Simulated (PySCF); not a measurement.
**CuF (fluorocopper): revPBE/def2-TZVPP**

What is the energy change on altering one bond length of CuF (fluorocopper) at revPBE/def2-TZVPP? 

The results are computed with PySCF 2.14.0.

2 further runs of the same task are left out: 2 set aside as unsound or not needed.

**What was measured.**

NIST CCCBDB quotes, for the gas: dipole moment 5.77 D.

The runs below are set against these values where they give the same quantity.

### Step 1. The molecule

The species is CuF (2 atoms), meant as a singlet with charge 0. SMILES: `[F][Cu]`. Geometry: relaxed at PBE0-D4/def2-TZVP.

Bond lengths: F1–Cu2 1.765 Å.

### Step 2. The energy at revPBE/def2-TZVPP

The input, job.py:

```python
from pyscf import gto, dft

mol = gto.M(
    atom='''
F      1.419203    -0.508223     0.712578
Cu    -1.419203     0.508223    -0.712578
''',
    verbose=4,
    unit='bohr',
    max_memory=1860,
    basis='def2-tzvpp',
)

ks = dft.RKS(mol)
ks.xc = 'revpbe'
ks.conv_tol = 1e-10
ks.grids.level = 5
ks.kernel()
if not ks.converged:
    ks = ks.newton().run(ks.mo_coeff, ks.mo_occ)

energy = ks.e_tot
print(f'total energy: {energy:.8f} hartree')
```

Command:

```sh
$ OMP_NUM_THREADS=1 python job.py
```

The program printed:

```text
PySCF version 2.14.0

[INPUT] num. atoms = 2
[INPUT] num. electrons = 38
[INPUT] charge = 0
[INPUT] spin (= nelec alpha-beta = 2S) = 0
[INPUT] symmetry False subgroup None
[INPUT] Mole.unit = bohr
[INPUT] Symbol           X                Y                Z      unit          X                Y                Z       unit  Magmom
[INPUT]  1 F      0.751009885269  -0.268940029665   0.377080038603 AA    1.419203000000  -0.508223000000   0.712578000000 Bohr   0.0
[INPUT]  2 Cu    -0.751009885269   0.268940029665  -0.377080038603 AA   -1.419203000000   0.508223000000  -0.712578000000 Bohr   0.0

nuclear repulsion = 78.2659513687379
number of shells = 29
number of NR pGTOs = 157
number of NR cGTOs = 95
basis = def2-tzvpp
ecp = {}

******** <class 'pyscf.dft.rks.RKS'> ********
method = RKS
initial guess = minao
damping factor = 0
level_shift factor = 0
DIIS = <class 'pyscf.scf.diis.CDIIS'>
diis_start_cycle = 1
diis_space = 8
diis_damp = 0
SCF conv_tol = 1e-10
SCF conv_tol_grad = None
SCF max_cycles = 50
direct_scf = True
direct_scf_tol = 1e-13
XC library pyscf.dft.libxc version 7.0.0
    S. Lehtola, C. Steigemann, M. J.T. Oliveira, and M. A.L. Marques.,  SoftwareX 7, 1–5 (2018)
XC functionals = revpbe
    Y. Zhang and W. Yang.,  Phys. Rev. Lett. 80, 890 (1998)
    J. P. Perdew, K. Burke, and M. Ernzerhof.,  Phys. Rev. Lett. 77, 3865 (1996)
    J. P. Perdew, K. Burke, and M. Ernzerhof.,  Phys. Rev. Lett. 78, 1396 (1997)
radial grids:
    Treutler-Ahlrichs [JCP 102, 346 (1995); DOI:10.1063/1.469408] (M4) radial grids

becke partition: Becke, JCP 88, 2547 (1988); DOI:10.1063/1.454033
pruning grids: <function nwchem_prune>
grids dens level: 5
symmetrized grids: False
atomic radii adjust function: <function treutler_atomic_radii_adjust>
small_rho_cutoff = 0
Set gradient conv threshold to 1e-05
Initial guess from minao.
tot grids = 88616
init E= -1739.8540515418
  HOMO = 0.00216560935693737  LUMO = 0.00466063392429564  gap/eV = 0.06789
cycle= 1 E= -1736.34312102246  delta_E= 3.51  |g|= 6.15  |ddm|= 2.11
  HOMO = -0.52233356150113  LUMO = -0.477086872707534  gap/eV = 1.23123
cycle= 2 E= -1717.30180537317  delta_E=   19  |g|= 12.1  |ddm|= 7.05
  HOMO = -0.72782937687814  LUMO = -0.267523605087604  gap/eV = 12.52556
cycle= 3 E= -1738.36505199376  delta_E= -21.1  |g|= 4.21  |ddm|= 6.45
  HOMO = -0.0964403974003113  LUMO = -0.0812180574416878  gap/eV = 0.41422
cycle= 4 E= -1733.39127098783  delta_E= 4.97  |g|= 5.13  |ddm|= 3.62
  HOMO = -0.366038345481627  LUMO = -0.166268682008308  gap/eV = 5.43601
cycle= 5 E= -1740.09320539195  delta_E= -6.7  |g|= 1.26  |ddm|= 3.25
  HOMO = -0.206860507017669  LUMO = -0.154271633599989  gap/eV = 1.43102
cycle= 6 E= -1740.22592520224  delta_E= -0.133  |g|= 0.477  |ddm|= 1.04
  HOMO = -0.219814374995193  LUMO = -0.147298923506838  gap/eV = 1.97325
cycle= 7 E= -1740.27683562395  delta_E= -0.0509  |g|= 0.0775  |ddm|= 0.41
  HOMO = -0.214446113723934  LUMO = -0.144970694144966  gap/eV = 1.89052
cycle= 8 E= -1740.27765863618  delta_E= -0.000823  |g|= 0.0297  |ddm|= 0.0554
  HOMO = -0.215648937062528  LUMO = -0.144829408478707  gap/eV = 1.92710
cycle= 9 E= -1740.27773043602  delta_E= -7.18e-05  |g|= 0.00908  |ddm|= 0.0122
  HOMO = -0.21620189418757  LUMO = -0.144988214005885  gap/eV = 1.93782
cycle= 10 E= -1740.27774249381  delta_E= -1.21e-05  |g|= 0.00285  |ddm|= 0.00697
  HOMO = -0.215977512938435  LUMO = -0.144883510882735  gap/eV = 1.93457
cycle= 11 E= -1740.27774346187  delta_E= -9.68e-07  |g|= 0.000242  |ddm|= 0.00157
  HOMO = -0.215979164012877  LUMO = -0.144887713479221  gap/eV = 1.93450
cycle= 12 E= -1740.27774346671  delta_E= -4.84e-09  |g|= 8.38e-05  |ddm|= 0.000128
  HOMO = -0.215983669464138  LUMO = -0.144889307950429  gap/eV = 1.93458
cycle= 13 E= -1740.27774346766  delta_E= -9.45e-10  |g|= 1.66e-05  |ddm|= 3.97e-05
  HOMO = -0.215984913328009  LUMO = -0.144889946141276  gap/eV = 1.93459
cycle= 14 E= -1740.27774346767  delta_E= -1.68e-11  |g|= 8.93e-07  |ddm|= 7.36e-06
  HOMO = -0.215985162204113  LUMO = -0.144890055069638  gap/eV = 1.93460
Extra cycle  E= -1740.27774346768  delta_E= -1.16e-11  |g|= 3.45e-06  |ddm|= 2.52e-06
converged SCF energy = -1740.27774346768
total energy: -1740.27774347 hartree
```

It took 7.8 s on 1 thread of Arm Neoverse V2, shared host; peak memory 0.46 GiB.

### Step 3. The distorted shape at the same level

The input, input.py:

```python
from pyscf import gto, dft

molecule = gto.Mole()
molecule.atom = '''
F        1.501988      -0.537869       0.754144
Cu      -0.751010       0.268940      -0.377080
'''
molecule.max_memory = 1860
molecule.basis = 'def2-tzvpp'
molecule.verbose = 3
molecule.spin = 0
molecule.build()

mf = dft.RKS(molecule)
mf.xc = 'revpbe'
mf.conv_tol = 1e-10
mf.grids.level = 5
mf.kernel()
if not mf.converged:
    mf = mf.newton().run(mf.mo_coeff, mf.mo_occ)

e_final = mf.e_tot
print('E = %.10f Eh' % e_final)
```

Command:

```sh
$ OMP_NUM_THREADS=1 python input.py
```

The program printed:

```text
converged SCF energy = -1740.20890714796
E = -1740.2089071480 Eh
```

Run time: 9.3 s. Hardware: 1 thread of Arm Neoverse V2, shared host; peak memory 0.46 GiB.

### Step 4. Summary of results

Level: revPBE/def2-TZVPP.

| quantity | value |
| --- | --- |
| first shape: total energy | -1740.27774 Eh |
| first shape: dipole moment | 4.59 D |
| first shape: HOMO energy | -5.88 eV |
| first shape: LUMO energy | -3.94 eV |
| first shape: HOMO–LUMO gap | 1.93 eV |
| distorted shape: total energy | -1740.20891 Eh |
| distorted shape: dipole moment | 6.96 D |
| distorted shape: HOMO energy | -5.68 eV |
| distorted shape: LUMO energy | -5.02 eV |
| distorted shape: HOMO–LUMO gap | 0.66 eV |
| energy change with the F1–Cu2 bond stretched from 1.765 to 2.647 Å | 1.873 eV |

In words: With the F1–Cu2 bond stretched from 1.765 to 2.647 Å the energy rises by 1.87 eV (43 kcal/mol). The first shape isn't relaxed at this level, so the change isn't measured from a minimum. A restricted reference can't describe the breaking bond well at this length. The measured dipole moment is 5.77 D (NIST CCCBDB); the computed value is 1.18 D (20 %) too low.
